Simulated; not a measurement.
# InPt (R-3m): further runs

One crystal, InPt, is run at these levels: LDA; tasks: single point, equation of state.

Program: an electronic-structure code. These are calculated values, not measurements. Logs are shortened: lines on timing, memory, paths and dates and some standing lists are left out, and cuts for length are marked.

### 1 The structure

The structure is trigonal, space group R-3m (No. 166). The conventional cell has a = 3.165 Å, b = 3.165 Å, c = 12.986 Å, α = 90.00°, β = 90.00°, γ = 120.00°. Around Pt (site symmetry -3m) lie 6 In at 2.83 Å and 6 Pt at 3.16 Å. In (site symmetry -3m) has 6 Pt at 2.83 Å and 6 In at 3.16 Å as nearest neighbours.

The cell comes from a database or a generator and needn't be the stable form of this composition.

### 2 Single point, LDA, 17.65 Å³/atom (volume scaled by 0.94)

Input file input.yaml:

```yaml
crystal:
  lattice:
    - [1.5501392409, 0.894973308, 4.2402701784]
    - [-1.5501392409, 0.894973308, 4.2402701784]
    - [0.0, -1.789946616, 4.2402701784]
  atoms:
    - { symbol: Pt, position: [0.0, 0.0, 0.0] }
    - { symbol: In, position: [0.5, 0.5, 0.5] }
kpoints:
  mp_grid: { grid: [10, 10, 10] }
scf:
  occupations: { method: fermi_dirac, width: 0.05 }
hamiltonian:
  xc: lda
  pseudopotentials: { kind: all_electron, lapw: { basis_error: 0.001 } }
output:
  forces: true
  stress: true
  eigenvalues: true
```

Potentials or basis: all-electron LAPW, scalar-relativistic.

The run is started by

```sh
$ dft run input.yaml --threads 1 --pin off --max-ram 3072MiB --backend cpu --events-out ev --progress --plain --runs-dir out
```

What it wrote:

```text
Warning: RAYON_NUM_THREADS=1 ignored (pool sized by the plan → 1); use --threads N
LAPW: plane waves up to 8.373 Å⁻¹, error target 1.0e-3 eV per atom; small_component_spin mean_spin; In in spheres of 1.382 Å, 21 of its electrons in bands, Dirac shells []; Pt in spheres of 1.393 Å, 42 of its electrons in bands, Dirac shells [] (how accurate: hamiltonian.pseudopotentials.lapw.basis_error, Limitations)
Engine: dft, x86_64-unknown-linux-gnu
Pseudopotentials: kind: all_electron
Pseudopotential: Pt, LAPW, valence charge 42, lapw/all_electron/scalar/gaussian/Pt, Koelling and Harmon's equation, gaussian nucleus
Pseudopotential: In, LAPW, valence charge 21, lapw/all_electron/scalar/gaussian/In, Koelling and Harmon's equation, gaussian nucleus
Functional definition: SPW92
  exchange = slater_x
  correlation = pw_c
Crystal: 2 atoms, lattice volume = 35.296 Å³
Basis set: ecut = 267.1327652113022 eV, 347 PW (Γ), FFT grids on a1−a3, a2−a3, a3, exchange–correlation at level 2
Bands: 38, of which v1, the nominal top of the filled ones, is band 32 counted from 1 (31 counted from 0)
Symmetry: 12 space group operations
Space group: R-3m (ITA 166), of the structure as read, at distance tolerance 3.3e-5 Å
k-points: 116 of 1000
Non-local potential: Pt, projectors of the file, none
Non-local potential: In, projectors of the file, none
Initial density: superposition of atomic densities (chi_scale 0.1, normalization cell, long waves kept (reshape's long-wave potential 0.00 eV rms))
Initial wavefunctions: plane waves of lowest kinetic energy (no species holds an atomic orbital)
Functional: x = slater, c = lda
iter 1 solved again at ethr=2.17e-4 eV; its pass at ethr=1.00e-1 eV (dr2=1.37e-1 eV) is discarded
SCF iter   1: F=—  HF=-660585.846300 eV  |F-HF|=—  |Δ(HF+E_count)|=         —  Δρ=2.47e-2  dr2=1.37e-1  ethr=2.17e-4  ⟨swp⟩=2.8  Hψ=28586  notcnv=0
preconditioner: auto → Kerker (q_TF=auto, 3.005 Å⁻¹)  [metal: Δε(μ)=0.029 eV  Ē_g=16.038 eV  σ=0.050 eV  W_gap=0.15  n_scr=16 (ndim 8)  ℏωp=30.0 eV  f_vac=0.000  D(μ)=0.64/eV (n_scr^D=2)]
SCF iter   2: F=—  HF=-660585.616688 eV  |F-HF|=—  |Δ(HF+E_count)|=   2.30e-1  Δρ=1.54e-2  dr2=2.24e-1  ethr=2.17e-4  ⟨swp⟩=2.1  Hψ=13466  notcnv=0
SCF iter   3: F=—  HF=-660585.517842 eV  |F-HF|=—  |Δ(HF+E_count)|=   9.88e-2  Δρ=1.00e-2  dr2=5.20e-2  ethr=2.17e-4  ⟨swp⟩=2.0  Hψ=13375  notcnv=0
SCF iter   4: F=—  HF=-660585.503141 eV  |F-HF|=—  |Δ(HF+E_count)|=         —  Δρ=5.28e-3  dr2=2.29e-2  ethr=8.26e-5  ⟨swp⟩=2.0  Hψ=12772  notcnv=0
the basis was enlarged: its passes take 303.8 KiB over the memory plan, 1 of 1 planned eigensolver slots
SCF iter   5: F=—  HF=-660585.497943 eV  |F-HF|=—  |Δ(HF+E_count)|=   5.20e-3  Δρ=2.13e-3  dr2=3.54e-3  ethr=3.63e-5  ⟨swp⟩=2.0  Hψ=12610  notcnv=0
iter 6 solved again at ethr=3.69e-7 eV; its pass at ethr=5.62e-6 eV (dr2=2.33e-4 eV) is discarded
SCF iter   6: F=—  HF=-660585.497645 eV  |F-HF|=—  |Δ(HF+E_count)|=   2.98e-4  Δρ=5.02e-4  dr2=2.33e-4  ethr=3.69e-7  ⟨swp⟩=2.0  Hψ=21759  notcnv=0
SCF iter   7: F=—  HF=-660585.497170 eV  |F-HF|=—  |Δ(HF+E_count)|=   4.75e-4  Δρ=4.01e-4  dr2=7.52e-5  ethr=3.69e-7  ⟨swp⟩=2.0  Hψ=12728  notcnv=0
SCF iter   8: F=—  HF=-660585.497160 eV  |F-HF|=—  |Δ(HF+E_count)|=   9.75e-6  Δρ=1.39e-4  dr2=1.27e-5  ethr=1.19e-7  ⟨swp⟩=2.0  Hψ=12728  notcnv=0
SCF iter   9: F=—  HF=-660585.497156 eV  |F-HF|=—  |Δ(HF+E_count)|=   3.59e-6  Δρ=3.27e-5  dr2=4.61e-7  ethr=2.01e-8  ⟨swp⟩=2.0  Hψ=12728  notcnv=0
SCF iter  10: F=-660585.497156 eV  HF=-660585.497156 eV  |F-HF|=1.36e-8  |Δ(HF+E_count)|=   7.45e-8  Δρ=1.01e-5  dr2=2.95e-8  ethr=7.32e-10  ⟨swp⟩=2.0  Hψ=12728  notcnv=0
SCF 1 converged in 10 iterations: F = -660585.497156 eV  dr2 = 2.95e-8
SCF converged after 10 iterations
Free energy (F): -660585.497156 eV
Harris-Foulkes:  -660585.497156 eV  (|F-HF|=1.36e-8)
Internal energy: -660585.490749 eV  (E = F + TS)
E sigma→0 (E₀):  -660585.493953 eV
Entropy (-TS):   -0.006407 eV (-3.204 meV/atom)
Fermi energy:    22.471509 eV
--- Per-component energies (eV) ---
  E_band       = -3929.822496
  E_kinetic    = 736209.186751
  E_xc         = -13626.567541
  E_electrostatic = -1383168.109959  (all electrons and nuclei)
  E_smearing   = -0.006407  (= −TS)
  E_closure    = 0.000000  (closes the sum)
  E_atoms      = -660574.180575  (free atoms, spherical and without spin; not in F)
  Σ components = -660585.497156   (vs F -660585.497156, Δ=0.00e0)
  Basis errors (estimates in eV, not in F): energy 3.0e-4 per atom: plane waves 2.6e-4 (1.4e-4 summed), levels above the bands 4.9e-96, relativity 8.3e-9, radial functions 3.7e-5, core shells 2.0e-7; eigenvalues (radial functions only) 3.3e-6; not estimated: angular momenta, meshes, grids; target (lapw.basis_error) 1.0e-3; muffin-tin radii In 1.382 Å, Pt 1.393 Å
--- Forces (eV/Å), atoms counted from 1 ---
  atom   1  Pt     0.00000000    -0.00000000     0.00000000
  atom   2  In    -0.00000000     0.00000000    -0.00000000
  max |Σ_I F_I| component: 5.26e-31 eV/Å
--- Stress (GPa, compression-positive) ---
       -2.724351       0.000000       0.000000
        0.000000      -2.724351       0.000000
       -0.000000       0.000000      -1.412677
  P = ⅓ Tr σ = -2.2871 GPa (-22.871 kbar)
--- Band table (eV; the first three rows and the last of 116) ---
  k-point 0: bands = ["-280.3431", "-280.3005", "-280.3005", "-280.2144", "-280.2144", "-92.6651", "-75.9268", "-51.2861", "-51.2861", "-51.2148", "-44.5542", "-44.5331", "-44.5331", "-44.4805", "-44.4805", "-44.4174", "-44.4162", "-30.2083", "-29.9680", "-29.9680", "7.5943", "7.6806", "7.6806", "8.0146", "8.0146", "11.4163", "17.5186", "19.4026", "19.4026", "20.3647", "20.3647", "21.0111", "25.7671", "33.1721", "33.1721", "33.8087", "35.2615", "37.9782"]
  k-point 1: bands = ["-280.3431", "-280.3005", "-280.3005", "-280.2144", "-280.2144", "-92.6650", "-75.9265", "-51.2878", "-51.2866", "-51.2147", "-44.5542", "-44.5332", "-44.5332", "-44.4805", "-44.4804", "-44.4174", "-44.4162", "-30.2073", "-29.9779", "-29.9706", "7.6227", "7.6781", "7.7302", "7.9840", "8.0118", "11.6666", "17.6663", "19.2210", "19.5636", "19.6043", "20.2731", "21.9736", "25.8701", "31.5882", "32.8975", "33.7766", "35.2480", "36.8263"]
  k-point 2: bands = ["-280.3431", "-280.3005", "-280.3005", "-280.2144", "-280.2144", "-92.6647", "-75.9255", "-51.2922", "-51.2878", "-51.2142", "-44.5541", "-44.5332", "-44.5332", "-44.4804", "-44.4804", "-44.4176", "-44.4161", "-30.2046", "-30.0036", "-29.9772", "7.5856", "7.7788", "7.8607", "7.9049", "8.0066", "12.4117", "17.9159", "18.7366", "19.1033", "19.9818", "20.0667", "23.0289", "26.3991", "28.7282", "32.2787", "33.5157", "34.0154", "36.2556"]
  k-point 115: bands = ["-280.3431", "-280.3005", "-280.3005", "-280.2144", "-280.2144", "-92.6651", "-75.9268", "-51.2861", "-51.2861", "-51.2146", "-44.5542", "-44.5331", "-44.5331", "-44.4805", "-44.4805", "-44.4174", "-44.4163", "-30.2103", "-29.9682", "-29.9682", "7.6431", "7.7040", "7.7040", "8.0595", "8.0595", "13.5148", "14.6218", "18.6003", "19.1999", "19.1999", "20.1495", "20.1495", "33.7461", "34.3683", "35.2345", "35.2345", "35.3593", "36.2000"]
```

Wall time 54 s (1 thread of Intel Xeon Platinum 8259CL at 2.50GHz (Skylake/Cascade Lake), shared host); peak memory 0.61 GiB.

What came out:

```yaml
Free_energy: -660585.4972 eV
Pressure: -2.3 GPa
Band_gap_on_the_k_mesh: none (metal or under the smearing width)
```

### 3 Single point, LDA, 18.02 Å³/atom (volume scaled by 0.96)

input.yaml, as its differences from that of step 2:

```diff
@@ -2,5 +2,5 @@
   lattice:
-    - [1.5501392409, 0.894973308, 4.2402701784]
-    - [-1.5501392409, 0.894973308, 4.2402701784]
-    - [0.0, -1.789946616, 4.2402701784]
+    - [1.5610560741, 0.9012761446, 4.2701322199]
+    - [-1.5610560741, 0.9012761446, 4.2701322199]
+    - [0.0, -1.8025522892, 4.2701322199]
   atoms:
```

Potentials or basis: all-electron LAPW, scalar-relativistic.

The run is started by

```sh
$ dft run input.yaml --threads 1 --pin off --max-ram 3072MiB --backend cpu --events-out ev --progress --plain --runs-dir out
```

Run time: 51 s. Hardware: 1 thread of Intel Xeon Platinum 8259CL at 2.50GHz (Skylake/Cascade Lake), shared host; peak memory 0.6 GiB.

Results (log left out):

* Free energy: -660585.4790 eV
* Pressure: -5.4 GPa
* Band gap on the k mesh: none (metal or under the smearing width)

### 4 Single point, LDA, 18.40 Å³/atom (volume scaled by 0.98)

input.yaml, as its differences from that of step 3:

```diff
@@ -2,5 +2,5 @@
   lattice:
-    - [1.5610560741, 0.9012761446, 4.2701322199]
-    - [-1.5610560741, 0.9012761446, 4.2701322199]
-    - [0.0, -1.8025522892, 4.2701322199]
+    - [1.5718223183, 0.9074920385, 4.2995823382]
+    - [-1.5718223183, 0.9074920385, 4.2995823382]
+    - [0.0, -1.8149840772, 4.2995823382]
   atoms:
```

The run is started by

```sh
$ dft run input.yaml --threads 1 --pin off --max-ram 3072MiB --backend cpu --events-out ev --progress --plain --runs-dir out
```

Run time: 59 s. Hardware: 1 thread of Intel Xeon Platinum 8259CL at 2.50GHz (Skylake/Cascade Lake), shared host; peak memory 0.61 GiB.

Results (log left out):

```yaml
Free_energy: -660585.4473 eV
Pressure: -8.1 GPa
Band_gap_on_the_k_mesh: none (metal or under the smearing width)
```

### 5 Single point, LDA, 18.77 Å³/atom

input.yaml, as its differences from that of step 4:

```diff
@@ -2,5 +2,5 @@
   lattice:
-    - [1.5718223183, 0.9074920385, 4.2995823382]
-    - [-1.5718223183, 0.9074920385, 4.2995823382]
-    - [0.0, -1.8149840772, 4.2995823382]
+    - [1.5824430615, 0.9136239275, 4.3286344515]
+    - [-1.5824430615, 0.9136239275, 4.3286344515]
+    - [0.0, -1.8272478551, 4.3286344515]
   atoms:
```

The run is started by

```sh
$ dft run input.yaml --threads 1 --pin off --max-ram 3072MiB --backend cpu --events-out ev --progress --plain --runs-dir out
```

It took 62 s on 1 thread of Intel Xeon Platinum 8259CL at 2.50GHz (Skylake/Cascade Lake), shared host; peak memory 0.58 GiB.

It converged, with:

| Quantity | Value |
| --- | --- |
| Free energy | -660585.4038 eV |
| Pressure | -10.4 GPa |
| Band gap on the k mesh | none (metal or under the smearing width) |

### 6 Single point, LDA, 19.15 Å³/atom (volume scaled by 1.02)

input.yaml, as its differences from that of step 5:

```diff
@@ -2,5 +2,5 @@
   lattice:
-    - [1.5824430615, 0.9136239275, 4.3286344515]
-    - [-1.5824430615, 0.9136239275, 4.3286344515]
-    - [0.0, -1.8272478551, 4.3286344515]
+    - [1.5929231223, 0.9196745934, 4.3573017403]
+    - [-1.5929231223, 0.9196745934, 4.3573017403]
+    - [0.0, -1.8393491869, 4.3573017403]
   atoms:
```

Potentials or basis: all-electron LAPW, scalar-relativistic.

The run is started by

```sh
$ dft run input.yaml --threads 1 --pin off --max-ram 3072MiB --backend cpu --events-out ev --progress --plain --runs-dir out
```

Wall time 62 s (1 thread of Intel Xeon Platinum 8259CL at 2.50GHz (Skylake/Cascade Lake), shared host); peak memory 0.61 GiB.

The run converged. Its results:

* Free energy: -660585.3501 eV
* Pressure: -12.4 GPa
* Band gap on the k mesh: none (metal or under the smearing width)

### 7 Single point, LDA, 19.53 Å³/atom (volume scaled by 1.04)

input.yaml, as its differences from that of step 6:

```diff
@@ -2,5 +2,5 @@
   lattice:
-    - [1.5929231223, 0.9196745934, 4.3573017403]
-    - [-1.5929231223, 0.9196745934, 4.3573017403]
-    - [0.0, -1.8393491869, 4.3573017403]
+    - [1.6032670688, 0.9256466737, 4.3855967002]
+    - [-1.6032670688, 0.9256466737, 4.3855967002]
+    - [0.0, -1.8512933475, 4.3855967002]
   atoms:
```

The run is started by

```sh
$ dft run input.yaml --threads 1 --pin off --max-ram 3072MiB --backend cpu --events-out ev --progress --plain --runs-dir out
```

Wall time 67 s (1 thread of Intel Xeon Platinum 8259CL at 2.50GHz (Skylake/Cascade Lake), shared host); peak memory 0.6 GiB.

Results (log left out):

- Free energy: -660585.2875 eV
- Pressure: -14.2 GPa
- Band gap on the k mesh: none (metal or under the smearing width)

### 8 Single point, LDA, 19.90 Å³/atom (volume scaled by 1.06)

input.yaml, as its differences from that of step 7:

```diff
@@ -2,5 +2,5 @@
   lattice:
-    - [1.6032670688, 0.9256466737, 4.3855967002]
-    - [-1.6032670688, 0.9256466737, 4.3855967002]
-    - [0.0, -1.8512933475, 4.3855967002]
+    - [1.6134792363, 0.9315426714, 4.4135311903]
+    - [-1.6134792363, 0.9315426714, 4.4135311903]
+    - [0.0, -1.8630853428, 4.4135311903]
   atoms:
```

The run is started by

```sh
$ dft run input.yaml --threads 1 --pin off --max-ram 3072MiB --backend cpu --events-out ev --progress --plain --runs-dir out
```

Wall time 55 s (1 thread of Intel Xeon Platinum 8259CL at 2.50GHz (Skylake/Cascade Lake), shared host); peak memory 0.6 GiB.

The run converged. Its results:

- Free energy: -660585.2173 eV
- Pressure: -15.7 GPa
- Band gap on the k mesh: none (metal or under the smearing width)

### 9 Equation of state, LDA

Potentials or basis: all-electron LAPW, scalar-relativistic.

This step only gathers the single runs of the series.

What came out:

```
Equilibrium volume                        : 17.40 Å³/atom (rough: see the caveat)
Bulk modulus at fixed shape and positions : 169 GPa (rough)
```

Energy against volume, from the lowest point:
```tsv
volume (Å³/atom)	energy (meV/atom)
17.648	0.00
18.023	9.08
18.399	24.94
18.774	46.69
19.150	73.55
19.525	104.83
19.901	139.92
```

Caveat: the minimum lies near or beyond the end of the volumes run; the cell was scaled at fixed shape and fractional positions, which overstates the stiffness of a crystal with free parameters, most of all of layers and chains.
